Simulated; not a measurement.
# AlCN: a trial structure relaxed, part 2 of 3

Aim: relax a trial structure of AlCN and see where it ends.

DFT PBE, scalar-relativistic, plane waves, PAW. Earlier steps stand in the parts before.

### Step 4. Coarse relaxation

The input, input.yaml:

```yaml
crystal:
  lattice:
    - [2.90695534, 0.0, 0.0]
    - [0.0, 2.90695534, 0.0]
    - [0.0, 0.0, 4.0833988]
  atoms:
    - { symbol: Al, position: [0.5, 0.5, 0.5] }
    - { symbol: C, position: [0.5, 0.5, 0.0] }
    - { symbol: "N", position: [0.0, 0.0, 0.0] }
basis:
  ecutwfc: 420
kpoints:
  mp_grid: { grid: [6, 6, 4] }
hamiltonian:
  xc: pbe
scf:
  occupations: { method: gaussian, width: 0.1 }
  lower_state_search: "off"
output:
  forces: true
  stress: true
  eigenvalues: true
relax:
  adjacent_minimum: "off"
  f_tol: 0.04
  max_steps: 70
  cell: { stress_tol: 0.4 }
```

Started as:

```sh
$ dft run input.yaml --threads 1 --pin off --max-ram 2560MiB --backend cpu --events-out ev --progress --plain --runs-dir out
```

The program printed:

```text
Warning: RAYON_NUM_THREADS=1 ignored (pool sized by the plan → 1); use --threads N
Engine: dft, aarch64-unknown-linux-gnu
Pseudopotentials: kind: paw
Pseudopotential: Al, paw, valence charge 3, recommended cutoff 420 eV (normal), Al.paw
Pseudopotential: C, paw, valence charge 4, recommended cutoff 420 eV (normal), C.paw
Pseudopotential: N, paw, valence charge 5, recommended cutoff 420 eV (normal), N.paw
Functional definition: PBE
  parameter kappa = 0.804
  parameter beta = 0.06672455060314922
  exchange = pbe_x(kappa = kappa, mu = beta*pi^2/3)
  correlation = pbe_c(beta = beta)
Crystal: 3 atoms, lattice volume = 34.506 Å³
Basis set: ecut = 420 eV, 673 PW (Γ), exchange–correlation on 40×40×60 points (8 copies of the dense FFT grid, shifted against one another)
Bands: 10, of which v1, the nominal top of the filled ones, is band 6 counted from 1 (5 counted from 0)
Symmetry: 16 space group operations
Space group: P4/mmm (ITA 123), of the structure as read, at distance tolerance 3.3e-5 Å
k-points: 30 of 144
Non-local potential: Al, projectors of the file, l = 0: 2, l = 1: 2, l = 2: 1
Non-local potential: C, projectors of the file, l = 0: 2, l = 1: 2, l = 2: 1
Non-local potential: N, projectors of the file, l = 0: 2, l = 1: 2, l = 2: 1
PAW form: soft (Blöchl's): semilocal exchange-correlation on the pseudo side does not see the compensation charge
PAW one-centre angular grid: Al, 110 points (default); XC on 64 Gauss nodes
PAW one-centre angular grid: C, 110 points (default); XC on 64 Gauss nodes
PAW one-centre angular grid: N, 110 points (default); XC on 64 Gauss nodes
Initial density: superposition of atomic densities (neutral atoms: chi_scale 0, normalization atom), corrected by the library's trained network
Initial wavefunctions: pseudopotential atomic-orbital guess
Functional: x = pbe(κ = 0.804, μ = 0.2195149727645171), c = pbe(β = 0.06672455060314922)
SCF iter   1: F=—  HF=-1166.020984 eV  |F-HF|=—  |Δ(HF+E_count)|=         —  Δρ=7.65e-3  dr2=3.08e-2  ethr=1.77e-3  ⟨swp⟩=5.4  Hψ=1802  notcnv=0
preconditioner: auto → none  [metal: Δε(μ)=0.027 eV  Ē_g=9.386 eV  σ=0.100 eV  W_gap=0.15  n_scr=6 (ndim 8)  ℏωp=21.9 eV  f_vac=0.000  D(μ)=2.29/eV (n_scr^D=28)  sad-step TF]
SCF iter   2: F=—  HF=-1166.018766 eV  |F-HF|=—  |Δ(HF+E_count)|=   2.22e-3  Δρ=5.01e-3  dr2=1.50e-2  ethr=2.57e-4  ⟨swp⟩=1.0  Hψ=540  notcnv=0
SCF iter   3: F=—  HF=-1166.016920 eV  |F-HF|=—  |Δ(HF+E_count)|=   1.85e-3  Δρ=5.31e-4  dr2=1.27e-4  ethr=1.25e-4  ⟨swp⟩=1.1  Hψ=299  notcnv=0
SCF iter   4: F=—  HF=-1166.016937 eV  |F-HF|=—  |Δ(HF+E_count)|=   1.78e-5  Δρ=1.01e-4  dr2=2.01e-6  ethr=1.06e-6  ⟨swp⟩=2.4  Hψ=442  notcnv=0
SCF iter   5: F=—  HF=-1166.017053 eV  |F-HF|=—  |Δ(HF+E_count)|=   1.16e-4  Δρ=2.34e-5  dr2=1.40e-7  ethr=1.67e-8  ⟨swp⟩=2.5  Hψ=470  notcnv=0
SCF iter   6: F=-1166.017053 eV  HF=-1166.017053 eV  |F-HF|=1.64e-8  |Δ(HF+E_count)|=   4.21e-9  Δρ=6.08e-6  dr2=2.02e-8  ethr=8.33e-10  ⟨swp⟩=4.1  Hψ=892  notcnv=0
SCF 1 converged in 6 iterations: F = -1166.017053 eV  dr2 = 2.02e-8
relax step   1: F+E_penalty+E_count = -1166.01705323 eV  Δ(F+E_penalty+E_count) = +0.000e0 eV  max|allowed force component| = 1.611e-30 eV/Å  Δτ_max = 0.0000 Å  P = -14.244 GPa  Ω = 34.506 Å³  (6 SCF iters, dr2 threshold 1.00e-7 eV, accepted)
Crystal: 3 atoms, lattice volume = 31.411 Å³
Basis set: ecut = 420 eV, 633 PW (Γ), exchange–correlation on 40×40×60 points (8 copies of the dense FFT grid, shifted against one another)
Initial density: handed on by an earlier stage of this run
Initial wavefunctions: those handed on with the density
iter 1 solved again at ethr=3.82e-4 eV; its pass at ethr=3.10e-3 eV (dr2=4.58e-2 eV) is discarded
SCF iter   1: F=—  HF=-1166.228399 eV  |F-HF|=—  |Δ(HF+E_count)|=         —  Δρ=1.14e-2  dr2=4.57e-2  ethr=3.82e-4  ⟨swp⟩=1.0  Hψ=2280  notcnv=0
preconditioner: auto → none  [metal: Δε(μ)=0.048 eV  Ē_g=10.045 eV  σ=0.100 eV  W_gap=0.26  n_scr=6 (ndim 8)  ℏωp=23.0 eV  f_vac=0.000  D(μ)=2.18/eV (n_scr^D=28)]
SCF iter   2: F=—  HF=-1166.219385 eV  |F-HF|=—  |Δ(HF+E_count)|=   9.01e-3  Δρ=4.68e-3  dr2=8.12e-3  ethr=3.81e-4  ⟨swp⟩=1.0  Hψ=300  notcnv=0
SCF iter   3: F=—  HF=-1166.217795 eV  |F-HF|=—  |Δ(HF+E_count)|=   1.59e-3  Δρ=4.25e-4  dr2=5.89e-5  ethr=6.77e-5  ⟨swp⟩=1.3  Hψ=329  notcnv=0
SCF iter   4: F=—  HF=-1166.217934 eV  |F-HF|=—  |Δ(HF+E_count)|=   1.39e-4  Δρ=1.45e-4  dr2=6.01e-6  ethr=4.91e-7  ⟨swp⟩=2.5  Hψ=443  notcnv=0
iter 5 did not close the SCF: its close was put off for the readings that it lacked (scf_convergence_deferred on its scf_iter line)
SCF iter   5: F=-1166.217935 eV  HF=-1166.217935 eV  |F-HF|=4.29e-8  |Δ(HF+E_count)|=   6.92e-7  Δρ=2.32e-5  dr2=8.25e-8  ethr=5.01e-8  ⟨swp⟩=1.7  Hψ=392  notcnv=0
SCF iter   6: F=-1166.217935 eV  HF=-1166.217935 eV  |F-HF|=8.30e-10  |Δ(HF+E_count)|=   7.31e-8  Δρ=2.82e-6  dr2=1.14e-9  ethr=6.88e-10  ⟨swp⟩=1.9  Hψ=1004  notcnv=0
SCF 2 converged in 6 iterations: F = -1166.217935 eV  dr2 = 1.14e-9
relax step   2: F+E_penalty+E_count = -1166.21793495 eV  Δ(F+E_penalty+E_count) = -2.009e-1 eV  max|allowed force component| = 8.546e-31 eV/Å  Δτ_max = 0.0000 Å  P = -5.440 GPa  Ω = 31.411 Å³  energy of the carried Pulay correction = +7.721e-3 eV  (6 SCF iters, dr2 threshold 3.00e-7 eV, accepted)
Crystal: 3 atoms, lattice volume = 29.305 Å³
Basis set: ecut = 420 eV, 585 PW (Γ), exchange–correlation on 40×40×60 points (8 copies of the dense FFT grid, shifted against one another)
iter 1 solved again at ethr=5.34e-4 eV; its pass at ethr=3.10e-3 eV (dr2=6.41e-2 eV) is discarded
SCF iter   1: F=—  HF=-1166.297769 eV  |F-HF|=—  |Δ(HF+E_count)|=         —  Δρ=9.06e-3  dr2=6.30e-2  ethr=5.34e-4  ⟨swp⟩=1.0  Hψ=2407  notcnv=0
preconditioner: auto → none  [metal: Δε(μ)=0.042 eV  Ē_g=10.601 eV  σ=0.100 eV  W_gap=0.22  n_scr=6 (ndim 8)  ℏωp=23.8 eV  f_vac=0.000  D(μ)=2.48/eV (n_scr^D=28)]
SCF iter   2: F=—  HF=-1166.287454 eV  |F-HF|=—  |Δ(HF+E_count)|=   1.03e-2  Δρ=3.08e-3  dr2=4.23e-3  ethr=5.25e-4  ⟨swp⟩=1.0  Hψ=301  notcnv=0
SCF iter   3: F=—  HF=-1166.286780 eV  |F-HF|=—  |Δ(HF+E_count)|=   6.74e-4  Δρ=1.06e-3  dr2=4.65e-4  ethr=3.52e-5  ⟨swp⟩=1.0  Hψ=300  notcnv=0
SCF iter   4: F=—  HF=-1166.286726 eV  |F-HF|=—  |Δ(HF+E_count)|=   5.43e-5  Δρ=1.36e-4  dr2=3.02e-6  ethr=3.87e-6  ⟨swp⟩=1.6  Hψ=347  notcnv=0
SCF iter   5: F=—  HF=-1166.286820 eV  |F-HF|=—  |Δ(HF+E_count)|=   9.45e-5  Δρ=1.75e-5  dr2=6.37e-8  ethr=2.52e-8  ⟨swp⟩=2.2  Hψ=436  notcnv=0
SCF iter   6: F=-1166.286820 eV  HF=-1166.286820 eV  |F-HF|=1.49e-10  |Δ(HF+E_count)|=   1.73e-8  Δρ=2.43e-6  dr2=8.23e-10  ethr=5.31e-10  ⟨swp⟩=2.0  Hψ=997  notcnv=0
the search or the solves at the SCF's close seem to have found levels that the self-consistency loop had missed (the run counts 2). By its estimate they hold under 1e-12 electrons; where the run keeps them, the occupations were computed again with them
SCF 3 converged in 6 iterations: F = -1166.286820 eV  dr2 = 8.23e-10
relax step   3: F+E_penalty+E_count = -1166.28682038 eV  Δ(F+E_penalty+E_count) = -6.889e-2 eV  max|allowed force component| = 1.019e-30 eV/Å  Δτ_max = 0.0000 Å  P = +2.271 GPa  Ω = 29.305 Å³  energy of the carried Pulay correction = +1.326e-2 eV  (6 SCF iters, dr2 threshold 3.00e-7 eV, accepted)
[... from here on, the SCF cycles and remarks between the steps are left out ...]
relax step   4: F+E_penalty+E_count = -1166.29293486 eV  Δ(F+E_penalty+E_count) = -6.114e-3 eV  max|allowed force component| = 7.889e-31 eV/Å  Δτ_max = 0.0000 Å  P = +16.096 GPa  Ω = 26.708 Å³  energy of the carried Pulay correction = +2.036e-2 eV  (7 SCF iters, dr2 threshold 3.00e-7 eV, rejected (line search))
relax step   5: F+E_penalty+E_count = -1166.35594722 eV  Δ(F+E_penalty+E_count) = -6.913e-2 eV  max|allowed force component| = 9.598e-30 eV/Å  Δτ_max = 0.0000 Å  P = +5.405 GPa  Ω = 28.388 Å³  energy of the carried Pulay correction = +1.552e-2 eV  (8 SCF iters, accepted)
relax step   6: F+E_penalty+E_count = -1166.39067229 eV  Δ(F+E_penalty+E_count) = -3.473e-2 eV  max|allowed force component| = 8.053e-31 eV/Å  Δτ_max = 0.0000 Å  P = +2.937 GPa  Ω = 28.651 Å³  energy of the carried Pulay correction = +1.459e-2 eV  (6 SCF iters, dr2 threshold 3.00e-7 eV, accepted)
relax step   7: F+E_penalty+E_count = -1166.49215779 eV  Δ(F+E_penalty+E_count) = -1.015e-1 eV  max|allowed force component| = 2.958e-31 eV/Å  Δτ_max = 0.0000 Å  P = +2.766 GPa  Ω = 28.293 Å³  energy of the carried Pulay correction = +1.526e-2 eV  (6 SCF iters, dr2 threshold 3.00e-7 eV, accepted)
relax step   8: F+E_penalty+E_count = -1166.59138556 eV  Δ(F+E_penalty+E_count) = -9.923e-2 eV  max|allowed force component| = 8.217e-32 eV/Å  Δτ_max = 0.0000 Å  P = -0.673 GPa  Ω = 27.765 Å³  energy of the carried Pulay correction = +1.612e-2 eV  (6 SCF iters, dr2 threshold 3.00e-7 eV, accepted)
relax step   9: F+E_penalty+E_count = -1166.54505121 eV  Δ(F+E_penalty+E_count) = +4.633e-2 eV  max|allowed force component| = 3.123e-31 eV/Å  Δτ_max = 0.0000 Å  P = +7.875 GPa  Ω = 26.735 Å³  energy of the carried Pulay correction = +1.847e-2 eV  (6 SCF iters, dr2 threshold 3.00e-7 eV, rejected (line search))
relax step  10: F+E_penalty+E_count = -1166.62549893 eV  Δ(F+E_penalty+E_count) = -3.411e-2 eV  max|allowed force component| = 1.841e-30 eV/Å  Δτ_max = 0.0000 Å  P = -0.811 GPa  Ω = 27.619 Å³  energy of the carried Pulay correction = +1.628e-2 eV  (6 SCF iters, accepted)
relax step  11: F+E_penalty+E_count = -1166.63024653 eV  Δ(F+E_penalty+E_count) = -4.748e-3 eV  max|allowed force component| = 2.301e-31 eV/Å  Δτ_max = 0.0000 Å  P = +0.021 GPa  Ω = 27.492 Å³  energy of the carried Pulay correction = +1.655e-2 eV  (6 SCF iters, dr2 threshold 3.00e-7 eV, accepted)
relax step  12: F+E_penalty+E_count = -1166.63029899 eV  Δ(F+E_penalty+E_count) = -5.246e-5 eV  max|allowed force component| = 2.794e-31 eV/Å  Δτ_max = 0.0000 Å  P = -0.098 GPa  Ω = 27.503 Å³  energy of the carried Pulay correction = +1.653e-2 eV  (6 SCF iters, dr2 threshold 3.00e-7 eV, accepted)
relax step  13: F+E_penalty+E_count = -1166.63445441 eV  Δ(F+E_penalty+E_count) = -4.155e-3 eV  max|allowed force component| = 2.301e-31 eV/Å  Δτ_max = 0.0000 Å  P = +0.079 GPa  Ω = 27.503 Å³  stress off target by 9.42e-1 GPa  SCF on the basis re-selected at this cell (its energy is not comparable with the rows above)  (6 SCF iters)
relax step  14: F+E_penalty+E_count = -1166.63462797 eV  Δ(F+E_penalty+E_count) = -1.736e-4 eV  max|allowed force component| = 5.243e-30 eV/Å  Δτ_max = 0.0000 Å  P = +0.219 GPa  Ω = 27.494 Å³  energy of the carried Pulay correction = +1.973e-5 eV  (6 SCF iters, dr2 threshold 3.00e-7 eV, accepted)
iter 1 solved again at ethr=1.74e-7 eV; its pass at ethr=3.10e-3 eV (dr2=2.08e-5 eV) is discarded
SCF iter   1: F=—  HF=-1166.634329 eV  |F-HF|=—  |Δ(HF+E_count)|=         —  Δρ=2.12e-5  dr2=1.31e-8  ethr=1.74e-7  ⟨swp⟩=3.0  Hψ=2558  notcnv=0
preconditioner: auto → none  [insulator: Δε(μ)=0.200 eV  Ē_g=11.950 eV  σ=0.100 eV  W_gap=0.84  n_scr=2 (ndim 8)  ℏωp=24.5 eV  f_vac=0.000  D(μ)=0.33/eV (n_scr^D=2)  ε∞_Penn≈5.2]
SCF iter   2: F=—  HF=-1166.634507 eV  |F-HF|=—  |Δ(HF+E_count)|=   1.79e-4  Δρ=1.06e-5  dr2=3.50e-9  ethr=1.09e-10  ⟨swp⟩=2.2  Hψ=492  notcnv=0
iter 3 did not close the SCF: its close was put off for the readings that it lacked (scf_convergence_deferred on its scf_iter line)
SCF iter   3: F=-1166.634507 eV  HF=-1166.634507 eV  |F-HF|=1.22e-9  |Δ(HF+E_count)|=   2.65e-8  Δρ=2.31e-6  dr2=1.56e-10  ethr=2.92e-11  ⟨swp⟩=2.6  Hψ=468  notcnv=0
iter 4 did not close the SCF: its close was put off for the readings that it lacked (scf_convergence_deferred on its scf_iter line)
SCF iter   4: F=-1166.634507 eV  HF=-1166.634507 eV  |F-HF|=3.64e-12  |Δ(HF+E_count)|=   1.25e-9  Δρ=2.62e-7  dr2=7.64e-12  ethr=1.30e-12  ⟨swp⟩=2.1  Hψ=467  notcnv=0
iter 5 did not close the SCF: its close was put off for the readings that it lacked (scf_convergence_deferred on its scf_iter line)
SCF iter   5: F=-1166.634507 eV  HF=-1166.634507 eV  |F-HF|=9.09e-13  |Δ(HF+E_count)|=  4.32e-12  Δρ=9.56e-8  dr2=1.01e-12  ethr=1.00e-12  ⟨swp⟩=1.0  Hψ=300  notcnv=0
iter 6 did not close the SCF: its close was put off for the readings that it lacked (scf_convergence_deferred on its scf_iter line)
SCF iter   6: F=-1166.634507 eV  HF=-1166.634507 eV  |F-HF|=0.00e0  |Δ(HF+E_count)|=  6.82e-13  Δρ=1.76e-8  dr2=3.33e-14  ethr=1.00e-12  ⟨swp⟩=1.0  Hψ=300  notcnv=0
SCF iter   7: F=-1166.634507 eV  HF=-1166.634507 eV  |F-HF|=0.00e0  |Δ(HF+E_count)|=  2.27e-13  Δρ=2.25e-9  dr2=5.48e-16  ethr=1.00e-12  ⟨swp⟩=1.0  Hψ=720  notcnv=0
SCF 15 converged in 7 iterations: F = -1166.634507 eV  dr2 = 5.48e-16
relax step  15: F+E_penalty+E_count = -1166.63450741 eV  Δ(F+E_penalty+E_count) = +1.206e-4 eV  max|allowed force component| = 5.292e-30 eV/Å  Δτ_max = 0.0000 Å  P = +0.217 GPa  Ω = 27.494 Å³  stress off target by 2.31e-1 GPa  SCF on the basis re-selected at this cell (its energy is not comparable with the rows above)  (7 SCF iters)
basis re-selected at this cell: Δ(F+E_penalty+E_count) = +1.206e-4 eV, ΔP = -0.002 GPa vs the last step (what re-selecting the basis moved, of the pressure what is left beyond the Pulay correction that the steps carried, after the strain that the cell walked since its last selection, with what the two solves' SCF thresholds leave and, on support functions, any second-order correction that the steps lacked; it is no measure of the basis error at this ecutwfc). This SCF's stress stands 2.31e-1 GPa from its target on what of the cell is left free (relax.cell.stress_tol is 4.00e-1 GPa) and its largest allowed force component is 5.29e-30 eV/Å (relax.f_tol is 4.00e-2 eV/Å): within both
SCF converged after 7 iterations
Free energy (F): -1166.634507 eV
Harris-Foulkes:  -1166.634507 eV  (|F-HF|=0.00e0)
Internal energy: -1166.632867 eV  (E = F + TS)
E sigma→0 (E₀):  -1166.633687 eV
Entropy (-TS):   -0.001641 eV (-0.547 meV/atom)
Fermi energy:    9.901208 eV
--- Per-component energies (eV) ---
  E_band       = 30.816649
  E_kinetic    = 234.719607
  E_local      = -385.651139  (includes V_loc(G=0)·N_el)
  E_nonlocal   = 83.778849
  E_hartree    = 143.850158
  E_xc         = -146.084859
  E_vxc        = -162.646599  (∫ρ·V_xc dr)
  E_paw        = -691.974014  (= ΣΔE_a)
  E_vpaw       = -27.084470  (= ΣTr[D̂ρ^β])
  E_aug_tail   = 0.000085  (compensation charges beyond the density's cutoff)
  E_ewald      = -405.271553
  E_smearing   = -0.001641  (= −TS)
  E_closure    = 0.000000  (closes the sum)
  Σ components = -1166.634507   (vs F -1166.634507, Δ=0.00e0)
--- Forces (eV/Å), atoms counted from 1 ---
  atom   1  Al     0.00000000     0.00000000     0.00000000
  atom   2  C     -0.00000000     0.00000000     0.00000000
  atom   3  N     -0.00000000    -0.00000000     0.00000000
  max |Σ_I F_I| component: 2.19e-30 eV/Å
--- Stress (GPa, compression-positive) ---
        0.230723       0.000000      -0.000000
        0.000000       0.230723      -0.000000
       -0.000000      -0.000000       0.189046
  P = ⅓ Tr σ = 0.2168 GPa (2.168 kbar)
--- Band table (eV; the first three rows and the last of 30) ---
  k-point 0: bands = ["-10.2703", "1.3789", "2.0546", "5.4747", "5.4747", "8.9738", "13.3641", "17.8253", "19.3363", "19.6627"]
  k-point 1: bands = ["-10.2234", "-0.3159", "4.6110", "5.4777", "5.4777", "8.8638", "13.2397", "15.1613", "19.6192", "19.6673"]
  k-point 2: bands = ["-10.1749", "-1.0379", "5.4801", "5.4801", "7.0142", "8.2220", "12.5297", "13.5932", "19.6748", "19.6748"]
  k-point 29: bands = ["-3.2127", "0.0369", "0.0369", "1.7859", "7.7884", "8.1997", "10.9969", "10.9969", "15.1820", "20.4604"]
--- Relaxed structure (13 steps of the walk, 11 accepted, 2 SCFs on fresh bases) ---
  F+E_penalty+E_count = -1166.63450741 eV   max|allowed force component| = 5.292e-30 eV/Å   (the final SCF, on the basis selected at the relaxed cell)
  cell:  # Å, volume = 27.4944 Å³
    - [2.4667915185229687, 8.275928865705862e-34, 0.0]
    - [-1.9238847622874663e-33, 2.4667915185229687, 0.0]
    - [0.0, 0.0, 4.518340792158819]
  atoms:
    - { symbol: Al, position: [0.5, 0.5, 0.5000000000000001] }
    - { symbol: C, position: [0.5, 0.5, 0.0] }
    - { symbol: N, position: [-2.945992344413051e-35, 3.7741483182451245e-37, 0.0] }
```

Run time: 15 s. Hardware: 1 thread of Arm Neoverse V1, shared host; peak memory 0.28 GiB.

Relaxation path:

| step | E - E(step 1) (eV/cell) | largest force component (eV/Å) | pressure (GPa) | volume (Å³) |
| --- | --- | --- | --- | --- |
| 1 | 0.0000 | 0.0000 | -14.24 | 34.51 |
| 2 | -0.2009 | 0.0000 | -5.44 | 31.41 |
| 3 | -0.2698 | 0.0000 | 2.27 | 29.31 |
| 4 | -0.2759 | 0.0000 | 16.10 | 26.71 |
| 5 | -0.3389 | 0.0000 | 5.40 | 28.39 |
| 6 | -0.3736 | 0.0000 | 2.94 | 28.65 |
| 7 | -0.4751 | 0.0000 | 2.77 | 28.29 |
| 8 | -0.5743 | 0.0000 | -0.67 | 27.76 |
| 9 | -0.5280 | 0.0000 | 7.87 | 26.74 |
| 10 | -0.6084 | 0.0000 | -0.81 | 27.62 |
| 11 | -0.6132 | 0.0000 | 0.02 | 27.49 |
| 12 | -0.6132 | 0.0000 | -0.10 | 27.50 |
| 13 | -0.6174 | 0.0000 | 0.08 | 27.50 |
| 14 | -0.6176 | 0.0000 | 0.22 | 27.49 |
| 15 | -0.6175 | 0.0000 | 0.22 | 27.49 |

Step 1 is the start. Steps 13, 15 each repeat the geometry before them on a plane-wave basis chosen anew, so the energy can jump there without any move. Steps 4, 9 were tried and not accepted. The walk judges its steps with a correction for the finite basis (Pulay term) that this column leaves out, so accepted steps can climb here and lower ones be refused.

|  | before | after | change |
| --- | --- | --- | --- |
| a (Å) | 2.907 | 2.467 | -15.1 % |
| b (Å) | 2.907 | 2.467 | -15.1 % |
| c (Å) | 4.083 | 4.518 | +10.7 % |
| volume (Å³/atom) | 11.50 | 9.16 | -20.3 % |
| shortest distance (Å) | 2.042 | 1.744 | -14.6 % |
| space group (0.01 Å) | P4/mmm | P4/mmm | same |

The run keeps the 16 symmetry operations of the start, so it could not have lowered the symmetry.

### Step 5. Spin check on a coarse mesh

The input, input.yaml:

```yaml
crystal:
  lattice:
    - [2.4667915185, 0.0, 0.0]
    - [0.0, 2.4667915185, 0.0]
    - [0.0, 0.0, 4.5183407922]
  atoms:
    - { symbol: Al, position: [0.5, 0.5, 0.5] }
    - { symbol: C, position: [0.5, 0.5, 0.0], spin: 1.0 }
    - { symbol: "N", position: [0.0, 0.0, 0.0], spin: 1.0 }
basis:
  ecutwfc: 420
kpoints:
  mp_grid: { grid: [8, 8, 4] }
hamiltonian:
  xc: pbe
scf:
  occupations: { method: gaussian, width: 0.1 }
  lower_state_search: "off"
output:
  forces: true
  stress: true
  eigenvalues: true
  populations: true
magnetization:
  spin_polarized: true
```

Started as:

```sh
$ dft run input.yaml --threads 1 --pin off --max-ram 2560MiB --backend cpu --events-out ev --progress --plain --runs-dir out
```

The program printed, shortened:

```text
[...]
SCF converged after 17 iterations
Magnetization: 0.0000 μB (6.0000 up, 6.0000 down)
Absolute magnetization: 0.0000 μB (∫|ρ↑−ρ↓|, with the PAW one-centre terms)
Spin contamination: 0.0000 ħ² per cell (⟨S²⟩ above its minimum at these occupations)
Per-site moments (μB) at R_I (Å): [(1.5921108685070836e-7, 0.9319077883912501), (9.398730773702159e-8, 0.7195175668332345), (-4.6043931756043536e-8, 0.7195175668332345)]
[...]
        0.000000       0.000000      10.882889
  P = ⅓ Tr σ = 6.0151 GPa (60.151 kbar)
--- Band table (eV; the first three rows and the last of 90) ---
  k-point 0 ↑: bands = ["-10.2430", "1.3556", "2.0712", "5.5255", "5.5255", "8.9884", "13.3312", "17.8364", "19.3588", "19.7171", "19.7171"]
[...]
--- Löwdin populations: 3 sites ---
  site symbol       q [e]    m [muB]
     0     Al      2.5910     0.0000
     1      C      4.0900     0.0000
     2      N      5.2264    -0.0000
  spilling = 0.007710 (of n_electrons = 12.000000)
```

Run time: 3.9 s. Hardware: 1 thread of Arm Neoverse V1, shared host; peak memory 0.27 GiB.

By site:

```
atom  Löwdin electrons
 Al1              2.59
  C2              4.09
  N3              5.23
```

The same cell is solved with trial moments on C and N. The largest site moment that stays is 0.00 μB and the cell's total 0.00 μB. The workflow keeps spin only above 0.25 μB on a site, so the next run goes without spin.

[end of part 2 of 3]
